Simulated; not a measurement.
# MoPt: biaxial against axial strain

Aim: for MoPt, map the energy over biaxial and axial strain.

Computed with an electronic-structure code (DFT LDA, scalar-relativistic, plane waves, PAW, unless a step's input says otherwise).

1 further run of the same task is left out (it didn't finish).

### Step 1. The starting structure

The structure is hexagonal, space group P-6m2 (No. 187). Conventional cell: a = 2.821 Å, b = 2.821 Å, c = 4.527 Å, α = 90.00°, β = 90.00°, γ = 120.00°. Around Mo (site symmetry -6m2) lie 6 Pt at 2.79 Å and 6 Mo at 2.82 Å. Pt (site symmetry -6m2) has 6 Mo at 2.79 Å and 6 Pt at 2.82 Å as nearest neighbours.

As a file:

```cif
data_structure
_symmetry_space_group_name_H-M 'P 1'
_symmetry_Int_Tables_number 1
_cell_length_a 2.8215
_cell_length_b 2.8215
_cell_length_c 4.5271
_cell_angle_alpha 90.000
_cell_angle_beta 90.000
_cell_angle_gamma 120.000
_cell_volume 31.21
loop_
_atom_site_label
_atom_site_type_symbol
_atom_site_fract_x
_atom_site_fract_y
_atom_site_fract_z
_atom_site_occupancy
Mo1 Mo 0.66667 0.33333 0.00000 1
Pt1 Pt 0.33333 0.66667 0.50000 1
```

The structure comes from the Materials Project (structure only).

### Step 2. Probe: one point at the start

input.yaml reads:

```yaml
crystal:
  lattice:
    - [2.8214747274, 0.0, 0.0]
    - [-1.4107373637, 2.44346879, 0.0]
    - [0.0, 0.0, 4.527088]
  atoms:
    - { symbol: Mo, position: [0.66666667, 0.33333333, 0.0] }
    - { symbol: Pt, position: [0.33333333, 0.66666667, 0.5] }
basis:
  ecutwfc: 420
kpoints:
  mp_grid: { grid: [9, 9, 4] }
hamiltonian:
  xc: lda
scf:
  occupations: { method: gaussian, width: 0.1 }
output:
  forces: true
  stress: true
  eigenvalues: true
```

Launch:

```bash
$ dft run input.yaml --threads 1 --pin off --max-ram 1228MiB --backend cpu --events-out ev --progress --plain --runs-dir out
```

The log of the run, cut to the lines that bear on the results:

```text
[...]
SCF converged after 6 iterations
Free energy (F): -17088.129255 eV
[...]
E sigma→0 (E₀):  -17088.124332 eV
Entropy (-TS):   -0.009847 eV (-4.924 meV/atom)
Fermi energy:    21.587522 eV
[...]
--- Forces (eV/Å), atoms counted from 1 ---
  atom   1  Mo     0.00000000    -0.00000000     0.00000000
  atom   2  Pt     0.00000000     0.00000000     0.00000000
[...]
--- Stress (GPa, compression-positive) ---
      -14.796679      -0.000000       0.000000
        0.000000     -14.796679       0.000000
        0.000000       0.000000     -16.487354
  P = ⅓ Tr σ = -15.3602 GPa (-153.602 kbar)
--- Band table (eV; the first three rows and the last of 36) ---
  k-point 0: bands = ["-77.4678", "-39.3908", "-31.7199", "-31.3502", "-31.3502", "-13.6252", "-12.8931", "-12.8931", "12.3703", "15.2931", "17.8717", "17.8717", "19.1718", "19.2538", "19.2538", "20.9499", "20.9499", "21.9463", "23.7067", "23.7067"]
[...]
```

It took 2.1 s on 1 thread of an Arm CPU, shared host; peak memory 0.28 GiB.

No relaxation comes first: the listed cell is the starting point.

### Step 3. The undisturbed cell

input.yaml reads:

```yaml
crystal:
  lattice:
    - [2.8214747274, 0.0, 0.0]
    - [-1.4107373637, 2.44346879, 0.0]
    - [0.0, 0.0, 4.527088]
  atoms:
    - { symbol: Mo, position: [0.6666666667, 0.3333333333, 0.0] }
    - { symbol: Pt, position: [0.3333333333, 0.6666666667, 0.5] }
basis:
  ecutwfc: 420
kpoints:
  mp_grid: { grid: [21, 21, 10] }
hamiltonian:
  xc: lda
scf:
  occupations: { method: gaussian, width: 0.15 }
output:
  forces: true
  stress: true
  eigenvalues: true
```

Launch:

```bash
$ dft run input.yaml --threads 1 --pin off --max-ram 1228MiB --backend cpu --events-out ev --progress --plain --runs-dir out
```

The log of the run, cut to the lines that bear on the results:

```text
Warning: RAYON_NUM_THREADS=1 ignored (pool sized by the plan → 1); use --threads N
[...]
Pseudopotentials: kind: paw
Pseudopotential: Mo, paw, valence charge 14, recommended cutoff 420 eV (normal), Mo.paw
Pseudopotential: Pt, paw, valence charge 18, recommended cutoff 420 eV (normal), Pt.paw
Functional definition: SPW92
[...]
Crystal: 2 atoms, lattice volume = 31.211 Å³
Basis set: ecut = 420 eV, 615 PW (Γ)
Bands: 20, of which v1, the nominal top of the filled ones, is band 16 counted from 1 (15 counted from 0)
Symmetry: 12 space group operations
Space group: P-6m2 (ITA 187), of the structure as read, at distance tolerance 3.1e-5 Å
k-points: 288 of 4410 (time reversal used)
[...]
SCF iter   1: F=—  HF=-17088.163154 eV  |F-HF|=—  |Δ(HF+E_count)|=         —  Δρ=1.06e-2  dr2=1.42e-2  ethr=1.77e-3  ⟨swp⟩=4.8  Hψ=22781  notcnv=0
[...]
SCF iter   6: F=-17088.162064 eV  HF=-17088.162064 eV  |F-HF|=2.31e-9  |Δ(HF+E_count)|=   2.79e-9  Δρ=4.35e-6  dr2=3.71e-9  ethr=3.03e-10  ⟨swp⟩=2.3  Hψ=20637  notcnv=0
[...]
SCF converged after 6 iterations
Free energy (F): -17088.162064 eV
[...]
E sigma→0 (E₀):  -17088.152758 eV
Entropy (-TS):   -0.018613 eV (-9.306 meV/atom)
Fermi energy:    21.631636 eV
[...]
--- Forces (eV/Å), atoms counted from 1 ---
  atom   1  Mo     0.00000000    -0.00000000     0.00000000
  atom   2  Pt    -0.00000000     0.00000000     0.00000000
[...]
--- Stress (GPa, compression-positive) ---
      -16.130625       0.000000       0.000000
       -0.000000     -16.130625       0.000000
        0.000000       0.000000     -14.662219
  P = ⅓ Tr σ = -15.6412 GPa (-156.412 kbar)
--- Band table (eV; the first three rows and the last of 288) ---
  k-point 0: bands = ["-77.4741", "-39.3602", "-31.7049", "-31.3686", "-31.3686", "-13.5923", "-12.8656", "-12.8656", "12.3581", "15.3002", "17.8457", "17.8457", "19.1890", "19.2548", "19.2548", "20.9725", "20.9725", "21.9512", "23.7308", "23.7308"]
[...]
```

Run time: 16 s. Hardware: 1 thread of an Arm CPU, shared host; peak memory 0.45 GiB.

The reference gives a free energy of -17088.1621 eV, pressure -15.64 GPa, largest force 0.000 eV/Å and gap on the mesh none (metal).

### Step 4. The scan: biaxial against axial strain

The cell is strained by p along both x and y and by q along z, with fractional coordinates fixed.

### Step 5. p = -0.030, q = -0.030

input.yaml, as its differences from that of step 3:

```diff
@@ -2,5 +2,5 @@
   lattice:
-    - [2.8214747274, 0.0, 0.0]
-    - [-1.4107373637, 2.44346879, 0.0]
-    - [0.0, 0.0, 4.527088]
+    - [2.7368304855, 0.0, 0.0]
+    - [-1.3684152428, 2.3701647263, 0.0]
+    - [0.0, 0.0, 4.39127536]
   atoms:
```

Launch:

```bash
$ dft run input.yaml --threads 1 --pin off --max-ram 1228MiB --backend cpu --events-out ev --progress --plain --runs-dir out
```

The log of the run, cut to the lines that bear on the results:

```text
Warning: RAYON_NUM_THREADS=1 ignored (pool sized by the plan → 1); use --threads N
[...]
Pseudopotentials: kind: paw
Pseudopotential: Mo, paw, valence charge 14, recommended cutoff 420 eV (normal), Mo.paw
Pseudopotential: Pt, paw, valence charge 18, recommended cutoff 420 eV (normal), Pt.paw
Functional definition: SPW92
[...]
Crystal: 2 atoms, lattice volume = 28.485 Å³
Basis set: ecut = 420 eV, 573 PW (Γ)
Bands: 20, of which v1, the nominal top of the filled ones, is band 16 counted from 1 (15 counted from 0)
Symmetry: 12 space group operations
Space group: P-6m2 (ITA 187), of the structure as read, at distance tolerance 3.1e-5 Å
k-points: 288 of 4410 (time reversal used)
[...]
SCF iter   1: F=—  HF=-17088.221154 eV  |F-HF|=—  |Δ(HF+E_count)|=         —  Δρ=1.15e-2  dr2=2.04e-2  ethr=1.77e-3  ⟨swp⟩=4.9  Hψ=23170  notcnv=0
[...]
SCF iter   6: F=-17088.219291 eV  HF=-17088.219291 eV  |F-HF|=2.50e-9  |Δ(HF+E_count)|=   1.17e-8  Δρ=4.85e-6  dr2=3.80e-9  ethr=3.13e-10  ⟨swp⟩=4.6  Hψ=20830  notcnv=0
[...]
SCF converged after 6 iterations
Free energy (F): -17088.219291 eV
[...]
E sigma→0 (E₀):  -17088.211159 eV
Entropy (-TS):   -0.016264 eV (-8.132 meV/atom)
Fermi energy:    24.237549 eV
[...]
--- Forces (eV/Å), atoms counted from 1 ---
  atom   1  Mo     0.00000000     0.00000000     0.00000000
  atom   2  Pt    -0.00000000    -0.00000000     0.00000000
[...]
--- Stress (GPa, compression-positive) ---
        9.865883       0.000000      -0.000000
        0.000000       9.865883       0.000000
       -0.000000       0.000000      14.154606
  P = ⅓ Tr σ = 11.2955 GPa (112.955 kbar)
--- Band table (eV; the first three rows and the last of 288) ---
  k-point 0: bands = ["-75.2092", "-36.7244", "-29.4757", "-29.0765", "-29.0765", "-11.0009", "-10.0803", "-10.0803", "14.1435", "17.2235", "19.9108", "19.9108", "21.4790", "21.5720", "21.5720", "23.4329", "23.4329", "24.5726", "26.5881", "26.5881"]
[...]
```

It took 13 s on 1 thread of an Arm CPU, shared host; peak memory 0.44 GiB.

### Step 6. Point p = -0.030, q = 0.000

input.yaml, as its differences from that of step 5:

```diff
@@ -4,3 +4,3 @@
     - [-1.3684152428, 2.3701647263, 0.0]
-    - [0.0, 0.0, 4.39127536]
+    - [0.0, 0.0, 4.527088]
   atoms:
```

Launch:

```bash
$ dft run input.yaml --threads 1 --pin off --max-ram 1228MiB --backend cpu --events-out ev --progress --plain --runs-dir out
```

The log of the run, cut to the lines that bear on the results:

```text
[...]
SCF converged after 6 iterations
Free energy (F): -17088.243995 eV
[...]
E sigma→0 (E₀):  -17088.235909 eV
Entropy (-TS):   -0.016172 eV (-8.086 meV/atom)
Fermi energy:    23.325646 eV
[...]
--- Forces (eV/Å), atoms counted from 1 ---
  atom   1  Mo     0.00000000    -0.00000000     0.00000000
  atom   2  Pt    -0.00000000     0.00000000     0.00000000
[...]
--- Stress (GPa, compression-positive) ---
        3.261960       0.000000      -0.000000
        0.000000       3.261960       0.000000
       -0.000000       0.000000      -4.424838
  P = ⅓ Tr σ = 0.6997 GPa (6.997 kbar)
--- Band table (eV; the first three rows and the last of 288) ---
  k-point 0: bands = ["-75.9547", "-37.6549", "-30.1833", "-29.8222", "-29.8222", "-11.9096", "-10.9997", "-10.9997", "13.4945", "16.5797", "19.2161", "19.2161", "20.4209", "20.9885", "20.9885", "22.5804", "22.5804", "23.3528", "25.6789", "25.6789"]
[...]
```

It took 13 s on 1 thread of an Arm CPU, shared host; peak memory 0.44 GiB.

### Step 7. Point p = -0.030, q = 0.030

input.yaml, as its differences from that of step 6:

```diff
@@ -4,3 +4,3 @@
     - [-1.3684152428, 2.3701647263, 0.0]
-    - [0.0, 0.0, 4.527088]
+    - [0.0, 0.0, 4.66290064]
   atoms:
```

Launch:

```bash
$ dft run input.yaml --threads 1 --pin off --max-ram 1228MiB --backend cpu --events-out ev --progress --plain --runs-dir out
```

The log of the run, cut to the lines that bear on the results:

```text
[...]
SCF converged after 6 iterations
Free energy (F): -17088.178605 eV
[...]
E sigma→0 (E₀):  -17088.170302 eV
Entropy (-TS):   -0.016606 eV (-8.303 meV/atom)
Fermi energy:    22.472832 eV
[...]
--- Forces (eV/Å), atoms counted from 1 ---
  atom   1  Mo     0.00000000    -0.00000000     0.00000000
  atom   2  Pt    -0.00000000     0.00000000    -0.00000000
[...]
--- Stress (GPa, compression-positive) ---
       -2.045310       0.000000       0.000000
        0.000000      -2.045310      -0.000000
        0.000000      -0.000000     -18.655631
  P = ⅓ Tr σ = -7.5821 GPa (-75.821 kbar)
--- Band table (eV; the first three rows and the last of 288) ---
  k-point 0: bands = ["-76.6597", "-38.5300", "-30.8493", "-30.5317", "-30.5317", "-12.7676", "-11.8649", "-11.8649", "12.8863", "15.9560", "18.5477", "18.5477", "19.4388", "20.4244", "20.4244", "21.7710", "21.7710", "22.2371", "24.8227", "24.8227"]
[...]
```

It took 13 s on 1 thread of an Arm CPU, shared host; peak memory 0.45 GiB.

### Step 8. p = 0.000, q = -0.030

input.yaml, as its differences from that of step 7:

```diff
@@ -2,5 +2,5 @@
   lattice:
-    - [2.7368304855, 0.0, 0.0]
-    - [-1.3684152428, 2.3701647263, 0.0]
-    - [0.0, 0.0, 4.66290064]
+    - [2.8214747274, 0.0, 0.0]
+    - [-1.4107373637, 2.44346879, 0.0]
+    - [0.0, 0.0, 4.39127536]
   atoms:
```

Launch:

```bash
$ dft run input.yaml --threads 1 --pin off --max-ram 1228MiB --backend cpu --events-out ev --progress --plain --runs-dir out
```

The log of the run, cut to the lines that bear on the results:

```text
Warning: RAYON_NUM_THREADS=1 ignored (pool sized by the plan → 1); use --threads N
[...]
Pseudopotentials: kind: paw
Pseudopotential: Mo, paw, valence charge 14, recommended cutoff 420 eV (normal), Mo.paw
Pseudopotential: Pt, paw, valence charge 18, recommended cutoff 420 eV (normal), Pt.paw
Functional definition: SPW92
[...]
Crystal: 2 atoms, lattice volume = 30.274 Å³
Basis set: ecut = 420 eV, 591 PW (Γ)
Bands: 20, of which v1, the nominal top of the filled ones, is band 16 counted from 1 (15 counted from 0)
Symmetry: 12 space group operations
Space group: P-6m2 (ITA 187), of the structure as read, at distance tolerance 3.1e-5 Å
k-points: 288 of 4410 (time reversal used)
[...]
SCF iter   1: F=—  HF=-17088.206335 eV  |F-HF|=—  |Δ(HF+E_count)|=         —  Δρ=1.10e-2  dr2=1.28e-2  ethr=1.77e-3  ⟨swp⟩=4.8  Hψ=22944  notcnv=0
[...]
SCF iter   6: F=-17088.205434 eV  HF=-17088.205434 eV  |F-HF|=1.95e-9  |Δ(HF+E_count)|=   7.93e-9  Δρ=3.59e-6  dr2=2.81e-9  ethr=2.17e-10  ⟨swp⟩=2.6  Hψ=20182  notcnv=0
[...]
SCF converged after 6 iterations
Free energy (F): -17088.205434 eV
[...]
E sigma→0 (E₀):  -17088.196458 eV
Entropy (-TS):   -0.017952 eV (-8.976 meV/atom)
Fermi energy:    22.491664 eV
[...]
--- Forces (eV/Å), atoms counted from 1 ---
  atom   1  Mo    -0.00000000    -0.00000000     0.00000000
  atom   2  Pt    -0.00000000     0.00000000     0.00000000
[...]
--- Stress (GPa, compression-positive) ---
      -10.888634      -0.000000       0.000000
       -0.000000     -10.888634       0.000000
        0.000000       0.000000       0.381957
  P = ⅓ Tr σ = -7.1318 GPa (-71.318 kbar)
--- Band table (eV; the first three rows and the last of 288) ---
  k-point 0: bands = ["-76.7638", "-38.4817", "-31.0265", "-30.6591", "-30.6591", "-12.7320", "-11.9988", "-11.9988", "12.9678", "15.8979", "18.5045", "18.5045", "19.8088", "19.8088", "20.2022", "21.7734", "21.7734", "23.1138", "24.5980", "24.5980"]
[...]
```

Run time: 15 s. Hardware: 1 thread of an Arm CPU, shared host; peak memory 0.45 GiB.

[end of part 1 of 2]
